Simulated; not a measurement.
# F on a Mo(110) slab cut from the Im-3m phase: a line through an energy map, part 4 of 4

Aim: follow the energy of F on a Mo(110) slab cut from the Im-3m phase (3 atoms of substrate and one adsorbate in a 1 × 1 cell) along one coordinate, position of F4 along the first surface vector, from above Mo3, with the other held at height of F4 above the plane of Mo3 = 2.27 Å.

DFT PBE, scalar-relativistic, plane waves, PAW. Earlier steps stand in the parts before.

**9. Changing settings: mp_grid.grid [5, 5, 1]**

The COD entry's cell or inner coordinates are ideal or old and differ from later refinements, so a difference from it is no clean test against experiment.

File input.yaml:

```yaml
crystal:
  lattice:
    - [2.7370454666, 0.0, 0.0]
    - [-0.9123484889, 2.5805112132, 0.0]
    - [0.0, 0.0, 21.3082440453]
  atoms:
    - { symbol: Mo, position: [0.5, 0.5, 0.187720771] }
    - { symbol: Mo, position: [0.0, 0.0, 0.2888166432] }
    - { symbol: Mo, position: [0.5, 0.5, 0.3899074944] }
    - { symbol: F, position: [1.3333333333, 0.5, 0.4964390319], spin: 1.0 }
basis:
  ecutwfc: 420
kpoints:
  mp_grid: { grid: [5, 5, 1] }
hamiltonian:
  xc: pbe
  pseudopotentials: { kind: paw, paw: { folder: soft_1 } }
scf:
  occupations: { method: gaussian, width: 0.1 }
output:
  forces: true
  eigenvalues: true
magnetization:
  spin_polarized: true
efield:
  axis: 3
  dipole_correction: true
  ramp_width: 0.04
```

Launch:

```bash
> dft run input.yaml --threads 1 --pin off --max-ram 3072MiB --backend cpu --events-out ev --progress --plain --runs-dir out
```

Standard output:

```text
Warning: RAYON_NUM_THREADS=1 ignored (pool sized by the plan → 1); use --threads N
Engine: dft, x86_64-unknown-linux-gnu
Pseudopotentials: kind: paw
Pseudopotential: Mo, paw, valence charge 14, recommended cutoff 420 eV (normal), <dir>
Pseudopotential: F, paw, valence charge 7, recommended cutoff 420 eV (normal), <dir>
Functional definition: PBE
  parameter kappa = 0.804
  parameter beta = 0.06672455060314922
  exchange = pbe_x(kappa = kappa, mu = beta*pi^2/3)
  correlation = pbe_c(beta = beta)
Crystal: 4 atoms, lattice volume = 150.500 Å³
Basis set: ecut = 420 eV, 2989 PW (Γ), exchange–correlation on 40×40×288 points (8 copies of the dense FFT grid, shifted against one another)
Bands: 30, of which v1, the nominal top of the filled ones, is band 25 counted from 1 (24 counted from 0)
Symmetry: 1 space group operations
k-points: 13 of 25 (time reversal used)
Non-local potential: Mo, projectors of the file, l = 0: 3, l = 1: 2, l = 2: 2, l = 3: 1
Non-local potential: F, projectors of the file, l = 0: 2, l = 1: 2, l = 2: 1
PAW form: soft (Blöchl's): semilocal exchange-correlation on the pseudo side does not see the compensation charge
PAW one-centre angular grid: Mo, 590 points (default); XC on 64 Gauss nodes
PAW one-centre angular grid: F, 110 points (default); XC on 64 Gauss nodes
Initial density: superposition of atomic densities (neutral atoms: chi_scale 0, normalization atom)
Starting moments: Σ|m| = 1 μB on 1 of 4 sites
Initial wavefunctions: pseudopotential atomic-orbital guess
Functional: x = pbe(κ = 0.804, μ = 0.2195149727645171), c = pbe(β = 0.06672455060314922)
SCF iter   1: F=—  HF=-15675.385263 eV  |F-HF|=—  |Δ(HF+E_count)|=         —  Δρ=5.67e-2 (↑3.25e-2 ↓5.67e-2)  dr2=1.76e1  dr2_m=1.08e0  M=0.018 μB ∫|m|=0.131 μB  β_m=0.30  ethr=3.10e-3  p=0.000 e·Å  D=4.46e-7 V/Å  ΔV_dip=-0.00 eV  dr2_dipole=5.15e0  V_vac-E_F(+/−)=6.18/6.18 eV  ⟨swp⟩=7.6  Hψ=3669  notcnv=0
Mixer restart at iter 1: flushing history
efield: sawtooth ramp at fractional position 0.8221 (placed from the atoms, in the widest stretch of the axis that holds none; the zero of the levels goes with the place), width 0.0400; the density the first Hamiltonian is built on has a dipole p = 0.000 e·Å; the dipole correction subtracts the counter field D = 4.46e-7 V/Å, which shifts the + side's vacuum level by -0.00 eV against the − side's; the planar-averaged density in the ramp window peaks in size at 9.1e-7 e/Å³
preconditioner: auto → none  [insulator: Δε(μ)=0.102 eV  Ē_g=4.571 eV  σ=0.100 eV  W_gap=0.50  n_scr=14 (ndim 8)  ℏωp=14.5 eV  f_vac=0.544  D(μ)=2.85/eV (n_scr^D=12)  ε∞_Penn≈11.1]
SCF iter   2: F=—  HF=-15658.470846 eV  |F-HF|=—  |Δ(HF+E_count)|=    1.69e1  Δρ=1.91e-1 (↑1.91e-1 ↓1.64e-1)  dr2=3.04e3  dr2_m=3.60e-1  M=0.232 μB ∫|m|=0.311 μB  β_m=0.05  ethr=3.10e-3  p=-0.878 e·Å  D=-1.06e0 V/Å  ΔV_dip=22.50 eV  dr2_dipole=2.16e3  V_vac-E_F(+/−)=17.73/-4.77 eV  ⟨swp⟩=15.3  Hψ=5584  notcnv=0  defer=42  recentre
preconditioner: auto → LDOS  [metal: Δε(μ)=0.041 eV  Ē_g=7.201 eV  σ=0.100 eV  W_gap=0.23  n_scr=14 (ndim 8)  ℏωp=15.1 eV  f_vac=0.548  D(μ)=3.29/eV (n_scr^D=12)]
spin=Collinear: LDOS preconditioning applied to the charge; magnetization (m = ρ↑ − ρ↓) channel mixes plain (no charge-response kernel on spin).
density mixer auto → msr1: a metal under ldos (density of states about μ 1.52 of a free-electron gas's, 14 screened modes)
SCF iter   3: F=—  HF=-15674.999860 eV  |F-HF|=—  |Δ(HF+E_count)|=    1.65e1  Δρ=5.26e-2 (↑3.04e-2 ↓5.26e-2)  dr2=1.39e1  dr2_m=9.88e-1  M=0.023 μB ∫|m|=0.127 μB  β_m=0.04  ethr=3.10e-3  p=-0.016 e·Å  D=-1.97e-2 V/Å  ΔV_dip=0.42 eV  dr2_dipole=3.99e0  V_vac-E_F(+/−)=6.52/6.10 eV  ⟨swp⟩=9.1  Hψ=4217  notcnv=0  defer=31
SCF iter   4: F=—  HF=-15674.704783 eV  |F-HF|=—  |Δ(HF+E_count)|=   2.95e-1  Δρ=4.83e-2 (↑2.97e-2 ↓4.83e-2)  dr2=9.71e0  dr2_m=8.71e-1  M=0.030 μB ∫|m|=0.133 μB  β_m=0.06  ethr=3.10e-3  p=-0.068 e·Å  D=-8.13e-2 V/Å  ΔV_dip=1.73 eV  dr2_dipole=2.00e-1  V_vac-E_F(+/−)=7.24/5.51 eV  ⟨swp⟩=5.5  Hψ=1400  notcnv=0  defer=18
SCF iter   5: F=—  HF=-15674.073954 eV  |F-HF|=—  |Δ(HF+E_count)|=   6.31e-1  Δρ=3.83e-2 (↑2.48e-2 ↓3.83e-2)  dr2=5.61e0  dr2_m=6.36e-1  M=0.040 μB ∫|m|=0.134 μB  β_m=0.40  ethr=3.10e-3  p=-0.098 e·Å  D=-1.18e-1 V/Å  ΔV_dip=2.52 eV  dr2_dipole=5.61e-2  V_vac-E_F(+/−)=7.94/5.42 eV  ⟨swp⟩=4.4  Hψ=1491  notcnv=0  defer=9
SCF iter   6: F=—  HF=-15673.422151 eV  |F-HF|=—  |Δ(HF+E_count)|=   6.52e-1  Δρ=1.47e-2 (↑1.47e-2 ↓1.40e-2)  dr2=1.50e0  dr2_m=1.50e-1  M=0.092 μB ∫|m|=0.149 μB  β_m=0.64  ethr=3.10e-3  p=-0.229 e·Å  D=-2.76e-1 V/Å  ΔV_dip=5.88 eV  dr2_dipole=2.73e-1  V_vac-E_F(+/−)=9.88/4.01 eV  ⟨swp⟩=5.7  Hψ=2084  notcnv=0  defer=11
SCF iter   7: F=—  HF=-15673.334809 eV  |F-HF|=—  |Δ(HF+E_count)|=   8.73e-2  Δρ=4.89e-3 (↑4.89e-3 ↓3.71e-3)  dr2=3.29e-1  dr2_m=2.07e-3  M=0.152 μB ∫|m|=0.176 μB  β_m=0.69  ethr=3.07e-3  p=-0.364 e·Å  D=-4.38e-1 V/Å  ΔV_dip=9.32 eV  dr2_dipole=1.59e-1  V_vac-E_F(+/−)=10.98/1.69 eV  ⟨swp⟩=3.8  Hψ=1336  notcnv=0  defer=15
SCF iter   8: F=—  HF=-15673.363234 eV  |F-HF|=—  |Δ(HF+E_count)|=   2.84e-2  Δρ=4.76e-3 (↑4.30e-3 ↓4.76e-3)  dr2=4.38e-1  dr2_m=7.51e-4  M=0.177 μB ∫|m|=0.193 μB  β_m=0.73  ethr=6.72e-4  p=-0.374 e·Å  D=-4.50e-1 V/Å  ΔV_dip=9.58 eV  dr2_dipole=9.21e-2  V_vac-E_F(+/−)=10.98/1.43 eV  ⟨swp⟩=2.6  Hψ=1054  notcnv=0  defer=18
SCF iter   9: F=—  HF=-15673.363860 eV  |F-HF|=—  |Δ(HF+E_count)|=   6.26e-4  Δρ=4.46e-3 (↑4.46e-3 ↓4.01e-3)  dr2=3.81e-1  dr2_m=1.01e-4  M=0.185 μB ∫|m|=0.197 μB  β_m=0.53  ethr=6.72e-4  p=-0.370 e·Å  D=-4.45e-1 V/Å  ΔV_dip=9.48 eV  dr2_dipole=6.36e-2  V_vac-E_F(+/−)=10.89/1.43 eV  ⟨swp⟩=1.3  Hψ=815  notcnv=0  defer=15
SCF iter  10: F=—  HF=-15673.323881 eV  |F-HF|=—  |Δ(HF+E_count)|=   4.00e-2  Δρ=3.39e-3 (↑3.30e-3 ↓3.39e-3)  dr2=2.86e-2  dr2_m=1.29e-2  M=0.128 μB ∫|m|=0.144 μB  β_m=0.77  ethr=6.72e-4  p=-0.293 e·Å  D=-3.53e-1 V/Å  ΔV_dip=7.52 eV  dr2_dipole=4.82e-3  V_vac-E_F(+/−)=10.39/2.89 eV  ⟨swp⟩=2.7  Hψ=1145  notcnv=0  defer=16
SCF iter  11: F=—  HF=-15673.312063 eV  |F-HF|=—  |Δ(HF+E_count)|=   1.18e-2  Δρ=1.99e-3 (↑1.99e-3 ↓8.16e-4)  dr2=1.76e-2  dr2_m=1.16e-3  M=0.082 μB ∫|m|=0.089 μB  β_m=0.76  ethr=5.84e-5  p=-0.251 e·Å  D=-3.02e-1 V/Å  ΔV_dip=6.43 eV  dr2_dipole=6.93e-7  V_vac-E_F(+/−)=10.33/3.90 eV  ⟨swp⟩=2.3  Hψ=1332  notcnv=0  defer=14
SCF iter  12: F=—  HF=-15673.314160 eV  |F-HF|=—  |Δ(HF+E_count)|=   2.10e-3  Δρ=4.33e-4 (↑3.37e-4 ↓4.33e-4)  dr2=2.03e-3  dr2_m=6.45e-5  M=0.061 μB ∫|m|=0.064 μB  β_m=0.79  ethr=3.60e-5  p=-0.234 e·Å  D=-2.82e-1 V/Å  ΔV_dip=6.00 eV  dr2_dipole=8.21e-4  V_vac-E_F(+/−)=10.31/4.30 eV  ⟨swp⟩=2.3  Hψ=1059  notcnv=0  defer=14
SCF iter  13: F=—  HF=-15673.314267 eV  |F-HF|=—  |Δ(HF+E_count)|=   1.07e-4  Δρ=1.49e-4 (↑1.49e-4 ↓1.46e-4)  dr2=3.21e-4  dr2_m=9.52e-6  M=0.056 μB ∫|m|=0.057 μB  β_m=0.83  ethr=4.15e-6  p=-0.231 e·Å  D=-2.78e-1 V/Å  ΔV_dip=5.92 eV  dr2_dipole=2.86e-7  V_vac-E_F(+/−)=10.29/4.37 eV  ⟨swp⟩=3.0  Hψ=1271  notcnv=0  defer=14
SCF iter  14: F=—  HF=-15673.314352 eV  |F-HF|=—  |Δ(HF+E_count)|=   8.53e-5  Δρ=1.06e-4 (↑1.06e-4 ↓1.06e-4)  dr2=2.47e-4  dr2_m=5.63e-6  M=0.049 μB ∫|m|=0.050 μB  β_m=0.76  ethr=6.55e-7  p=-0.230 e·Å  D=-2.77e-1 V/Å  ΔV_dip=5.90 eV  dr2_dipole=7.83e-6  V_vac-E_F(+/−)=10.30/4.39 eV  ⟨swp⟩=3.0  Hψ=1493  notcnv=0  defer=14
SCF iter  15: F=—  HF=-15673.314344 eV  |F-HF|=—  |Δ(HF+E_count)|=   7.89e-6  Δρ=5.54e-5 (↑5.18e-5 ↓5.54e-5)  dr2=1.43e-5  dr2_m=2.96e-6  M=0.043 μB ∫|m|=0.043 μB  β_m=0.87  ethr=5.03e-7  p=-0.229 e·Å  D=-2.76e-1 V/Å  ΔV_dip=5.88 eV  dr2_dipole=3.46e-6  V_vac-E_F(+/−)=10.30/4.42 eV  ⟨swp⟩=2.2  Hψ=1111  notcnv=0  defer=14
SCF iter  16: F=—  HF=-15673.314360 eV  |F-HF|=—  |Δ(HF+E_count)|=   1.55e-5  Δρ=3.73e-5 (↑3.73e-5 ↓3.68e-5)  dr2=4.20e-7  dr2_m=1.81e-6  M=0.038 μB ∫|m|=0.038 μB  β_m=0.94  ethr=2.91e-8  p=-0.229 e·Å  D=-2.75e-1 V/Å  ΔV_dip=5.87 eV  dr2_dipole=7.45e-9  V_vac-E_F(+/−)=10.30/4.43 eV  ⟨swp⟩=2.8  Hψ=1293  notcnv=0  defer=14
SCF iter  17: F=—  HF=-15673.314365 eV  |F-HF|=—  |Δ(HF+E_count)|=   4.93e-6  Δρ=3.31e-5 (↑3.20e-5 ↓3.31e-5)  dr2=5.41e-7  dr2_m=1.43e-6  M=0.033 μB ∫|m|=0.033 μB  β_m=0.97  ethr=8.57e-10  p=-0.229 e·Å  D=-2.76e-1 V/Å  ΔV_dip=5.87 eV  dr2_dipole=1.32e-7  V_vac-E_F(+/−)=10.30/4.43 eV  ⟨swp⟩=3.7  Hψ=1820  notcnv=0  defer=14
SCF iter  18: F=—  HF=-15673.314369 eV  |F-HF|=—  |Δ(HF+E_count)|=   4.47e-6  Δρ=2.82e-5 (↑2.62e-5 ↓2.82e-5)  dr2=7.10e-7  dr2_m=9.45e-7  M=0.026 μB ∫|m|=0.027 μB  β_m=0.98  ethr=8.57e-10  p=-0.229 e·Å  D=-2.76e-1 V/Å  ΔV_dip=5.87 eV  dr2_dipole=8.50e-8  V_vac-E_F(+/−)=10.30/4.43 eV  ⟨swp⟩=3.4  Hψ=1735  notcnv=0  defer=14
SCF iter  19: F=—  HF=-15673.314374 eV  |F-HF|=—  |Δ(HF+E_count)|=   5.38e-6  Δρ=1.97e-5 (↑1.97e-5 ↓1.78e-5)  dr2=3.61e-7  dr2_m=4.24e-7  M=0.015 μB ∫|m|=0.016 μB  β_m=0.63  ethr=8.57e-10  p=-0.229 e·Å  D=-2.76e-1 V/Å  ΔV_dip=5.87 eV  dr2_dipole=2.43e-8  V_vac-E_F(+/−)=10.30/4.43 eV  ⟨swp⟩=4.3  Hψ=1954  notcnv=0  defer=14
SCF iter  20: F=—  HF=-15673.314377 eV  |F-HF|=—  |Δ(HF+E_count)|=   2.37e-6  Δρ=8.38e-6 (↑6.79e-6 ↓8.38e-6)  dr2=2.36e-7  dr2_m=6.40e-8  M=0.006 μB ∫|m|=0.006 μB  β_m=0.80  ethr=7.37e-10  p=-0.229 e·Å  D=-2.76e-1 V/Å  ΔV_dip=5.87 eV  dr2_dipole=2.75e-8  V_vac-E_F(+/−)=10.30/4.43 eV  ⟨swp⟩=4.4  Hψ=1982  notcnv=0  defer=14
SCF iter  21: F=—  HF=-15673.314377 eV  |F-HF|=—  |Δ(HF+E_count)|=   4.94e-7  Δρ=2.88e-6 (↑2.88e-6 ↓2.57e-6)  dr2=1.16e-8  dr2_m=8.30e-9  M=0.001 μB ∫|m|=0.001 μB  β_m=0.90  ethr=4.81e-10  p=-0.229 e·Å  D=-2.76e-1 V/Å  ΔV_dip=5.87 eV  dr2_dipole=3.88e-9  V_vac-E_F(+/−)=10.30/4.43 eV  ⟨swp⟩=3.6  Hψ=1797  notcnv=0  defer=14
SCF iter  22: F=—  HF=-15673.314377 eV  |F-HF|=—  |Δ(HF+E_count)|=   4.64e-8  Δρ=1.79e-6 (↑1.68e-6 ↓1.79e-6)  dr2=3.82e-9  dr2_m=3.40e-9  M=0.001 μB ∫|m|=0.001 μB  β_m=0.95  ethr=2.37e-11  p=-0.229 e·Å  D=-2.76e-1 V/Å  ΔV_dip=5.87 eV  dr2_dipole=6.49e-11  V_vac-E_F(+/−)=10.30/4.43 eV  ⟨swp⟩=3.3  Hψ=1686  notcnv=0  defer=14
SCF iter  23: F=—  HF=-15673.314377 eV  |F-HF|=—  |Δ(HF+E_count)|=   1.12e-8  Δρ=1.03e-6 (↑9.90e-7 ↓1.03e-6)  dr2=1.69e-9  dr2_m=1.24e-9  M=0.001 μB ∫|m|=0.001 μB  β_m=0.97  ethr=7.79e-12  p=-0.229 e·Å  D=-2.76e-1 V/Å  ΔV_dip=5.87 eV  dr2_dipole=5.89e-14  V_vac-E_F(+/−)=10.30/4.43 eV  ⟨swp⟩=3.7  Hψ=1816  notcnv=0  defer=14
SCF iter  24: F=—  HF=-15673.314377 eV  |F-HF|=—  |Δ(HF+E_count)|=   1.37e-8  Δρ=5.95e-7 (↑5.95e-7 ↓4.92e-7)  dr2=1.21e-9  dr2_m=2.96e-10  M=0.000 μB ∫|m|=0.000 μB  β_m=0.97  ethr=3.45e-12  p=-0.229 e·Å  D=-2.76e-1 V/Å  ΔV_dip=5.87 eV  dr2_dipole=2.88e-11  V_vac-E_F(+/−)=10.30/4.43 eV  ⟨swp⟩=4.0  Hψ=1868  notcnv=0  defer=14
SCF iter  25: F=—  HF=-15673.314377 eV  |F-HF|=—  |Δ(HF+E_count)|=   2.48e-9  Δρ=3.04e-7 (↑3.04e-7 ↓2.44e-7)  dr2=5.23e-10  dr2_m=7.82e-11  M=0.000 μB ∫|m|=0.000 μB  β_m=0.99  ethr=2.48e-12  p=-0.229 e·Å  D=-2.76e-1 V/Å  ΔV_dip=5.87 eV  dr2_dipole=5.32e-12  V_vac-E_F(+/−)=10.30/4.43 eV  ⟨swp⟩=10.0  Hψ=4201  notcnv=0
SCF iter  26: F=-15673.314377 eV  HF=-15673.314377 eV  |F-HF|=1.74e-9  |Δ(HF+E_count)|=   1.04e-9  Δρ=3.13e-7 (↑2.48e-7 ↓3.13e-7)  dr2=1.31e-9  dr2_m=1.05e-11  M=0.000 μB ∫|m|=0.000 μB  ethr=1.07e-12  p=-0.229 e·Å  D=-2.76e-1 V/Å  ΔV_dip=5.87 eV  dr2_dipole=6.73e-10  V_vac-E_F(+/−)=10.30/4.43 eV  ⟨swp⟩=2.9  Hψ=1644  notcnv=0
SCF 1 converged in 26 iterations: F = -15673.314377 eV  dr2 = 1.31e-9
WARN: the starting moments were not kept: the SCF closed with an absolute magnetisation of 6.1e-5 μB, where they sum to 1 μB in size (1 site). That is at most 0.1 of that sum. Measured as dr2_m measures the in/out step, that magnetisation stands 3.5e-10 eV from none, at or under the dr2_threshold of 1.0e-7 eV: it is no larger than a step whose dr2_m would equal this threshold. The system may hold no moment; this SCF shows only that its start led to no more than that. To try another start: raise the starting moments (crystal.atoms[].spin, magnetization.per_species, magnetization.initial_magnetization, or on a non-collinear deck that types none of these the spinor_matrix: blocks that start its atoms; where the total moment is fixed, keep their sum and leave initial_magnetization as it is; typed ones take the place of any that the run laid by itself, positive ones on a crystal's lanthanoids without a Hubbard term where scf.initial_density.shell_occupations: [] is typed) or, if the notice of its spin-set hold's release reads "site moments contracting" or "site moments show no strong build", lengthen the hold (scf.mixing.spin_hold: { on: { confirm: 4 } }). Each may lead to a state that holds a moment. A second SCF, from the converged charge density, with the starting moments and any scf.initial_density.shell_occupations laid on it anew, would have followed, and was not run: the deck does not ask for one (magnetization.retry_lost_moments is false, the default). To let it run, set magnetization.retry_lost_moments: true and run the deck again, where that key's refused combinations let it; where memory then withholds it, that run's warning says so.
SCF converged after 26 iterations
Magnetization: 0.0001 μB (24.5000 up, 24.5000 down)
Absolute magnetization: 0.0001 μB (∫|ρ↑−ρ↓|, with the PAW one-centre terms)
Spin contamination: 0.0000 ħ² per cell (⟨S²⟩ above its minimum at these occupations)
Per-site moments (μB) at R_I (Å): [(1.789941687627491e-5, 1.1020477297954832), (1.0689399021386225e-5, 1.1020121451455807), (7.318368631464276e-6, 0.9550951759697506), (3.8699918917352235e-6, 0.9550951759697506)]
Free energy (F): -15673.314377 eV
Harris-Foulkes:  -15673.314377 eV  (|F-HF|=1.74e-9)
Internal energy: -15673.284568 eV  (E = F + TS)
E sigma→0 (E₀):  -15673.299473 eV
Entropy (-TS):   -0.029809 eV (-7.452 meV/atom)
Fermi energy:    1.961334 eV
Dipole field:    D = -0.275540 V/Å  (p = -0.229170 e·Å, saw-weighted, corrected)
Work function:   Φ+ = 10.2999 eV   Φ− = 4.4286 eV
Levels:          The Fermi level and band energies are counted from a zero that moves with the ramp; work functions are not
--- Per-component energies (eV) ---
  E_band       = -995.571099
  E_kinetic    = 1454.439388
  E_local      = -46414.036742  (includes V_loc(G=0)·N_el)
  E_nonlocal   = 533.541415
  E_hartree    = 22369.750672
  E_xc         = -601.091520
  E_vxc        = -751.619363  (∫ρ·V_xc dr)
  E_paw        = -9839.229351  (= ΣΔE_a)
  E_vpaw       = -550.668414  (= ΣTr[D̂ρ^β])
  E_aug_tail   = 0.000827  (compensation charges beyond the density's cutoff)
  E_efield     = 0.031573  (sawtooth field / dipole correction)
  E_vefield    = -6.727650  (∫n·V_field dr)
  E_ewald      = 16823.309169
  E_smearing   = -0.029809  (= −TS)
  E_closure    = -0.000000  (closes the sum)
  Σ components = -15673.314377   (vs F -15673.314377, Δ=0.00e0)
--- Forces (eV/Å), atoms counted from 1 ---
  atom   1  Mo    -0.03006339    -0.00623840     0.05344812
  atom   2  Mo     0.14502611     0.00840452    -0.41548092
  atom   3  Mo    -0.54775263    -0.03543378     4.41493280
  atom   4  F      0.43278826     0.03326733    -4.05290454
  max |Σ_I F_I| component: 4.53e-6 eV/Å
--- Band table (eV; the first three rows and the last of 26) ---
  k-point 0 ↑: bands = ["-59.3002", "-59.1472", "-58.9885", "-33.8268", "-33.2631", "-32.9819", "-32.7399", "-32.6839", "-32.6336", "-32.5933", "-32.5197", "-32.4106", "-18.2577", "-4.4649", "-3.1002", "-2.9350", "-1.2314", "-0.7964", "-0.3227", "0.4945", "0.6465", "1.0222", "1.1434", "1.5974", "1.8263", "2.7144", "3.2412", "3.3614", "3.4062", "3.6563"]
  k-point 1 ↑: bands = ["-59.2398", "-59.1056", "-58.9597", "-33.7286", "-33.4247", "-33.1115", "-32.9971", "-32.8506", "-32.7535", "-32.6535", "-32.6238", "-32.4827", "-18.1530", "-3.4095", "-2.1273", "-2.1103", "-1.0605", "-0.7237", "-0.0815", "0.0967", "0.1750", "0.5379", "0.9457", "1.5703", "1.7877", "1.9913", "2.9791", "3.1287", "3.3304", "3.5909"]
  k-point 2 ↑: bands = ["-59.1335", "-59.0407", "-58.9168", "-33.8227", "-33.7924", "-33.5033", "-33.2184", "-33.0199", "-32.9241", "-32.7167", "-32.6195", "-32.4968", "-17.9775", "-2.7720", "-2.5554", "-1.7133", "-1.0986", "-1.0109", "-0.6675", "-0.2619", "0.2681", "0.9555", "1.6447", "2.0734", "3.0071", "3.3425", "3.6534", "3.7330", "4.1785", "4.3620"]
  k-point 12 ↓: bands = ["-59.1288", "-59.0095", "-58.8735", "-33.6869", "-33.6619", "-33.4921", "-33.2993", "-33.0968", "-33.0042", "-32.8859", "-32.7520", "-32.6596", "-17.9353", "-2.0063", "-1.9803", "-1.5238", "-1.0194", "-0.8707", "-0.2443", "-0.0525", "-0.0046", "0.3574", "0.6883", "1.2153", "1.4638", "2.3670", "2.8441", "3.5655", "3.9116", "4.9179"]
```

It took 16 s on 1 thread of Intel Xeon 6975P-C (Granite Rapids), shared host; peak memory 0.43 GiB.

| run | ending | energy change | gap (eV) | force (eV/Å) | cycles | time |
| --- | --- | --- | --- | --- | --- | --- |
| step 8 | converged | 0 | 0.00 | 4.43 | 15 | 38 s |
| variant | converged | -38.4 meV/atom | 0.00 | 4.45 | 26 | 16 s |

Changing the k-point mesh moves the energy by -38.4 meV/atom, and the largest force goes from 4.43 to 4.45 eV/Å. The energy is not variational in the mesh, so the sign tells nothing. Cost: 26 SCF cycles against 15, 16 s against 38 s. These settings are too coarse to quote as the system's properties.

**10. Results**

The summary covers parts 1 to 4.

```
position of F4 along the first surface vector, from above Mo3 (Å)  step  energy (eV)  slope (eV per Å)  work function of the top face (eV)  dipole moment (e·Å)
                                                             0.00     3         0.00              0.00                              10.292               −0.222
                                                             0.46     4         0.12              0.45                              10.280               −0.221
                                                             0.91     5         0.31              0.30                              10.232               −0.219
                                                             1.37     6         0.38              0.00                              10.210               −0.218
                                                             1.82     7         0.31             −0.30                              10.232               −0.219
                                                             2.28     8         0.12             −0.45                              10.280               −0.221
```

Energies count from the lowest point of the line. Slopes come from the forces (and the stress, where the cell changes), not from differences of energies.

| run | outcome |
| --- | --- |
| step 9, run with mp_grid.grid [5, 5, 1] (against step 8) | -38.4 meV/atom; the largest force goes from 4.43 to 4.45 eV/Å |

Of the points computed the energy is lowest at 0.00 Å. The highest point computed, at 1.37 Å, lies 0.38 eV above the lowest. This is one cut through a surface in two coordinates; the map's lowest point lies off it. The host is rigid and the atom is kept to this plane, so wells and barriers of the map are not those of diffusion.
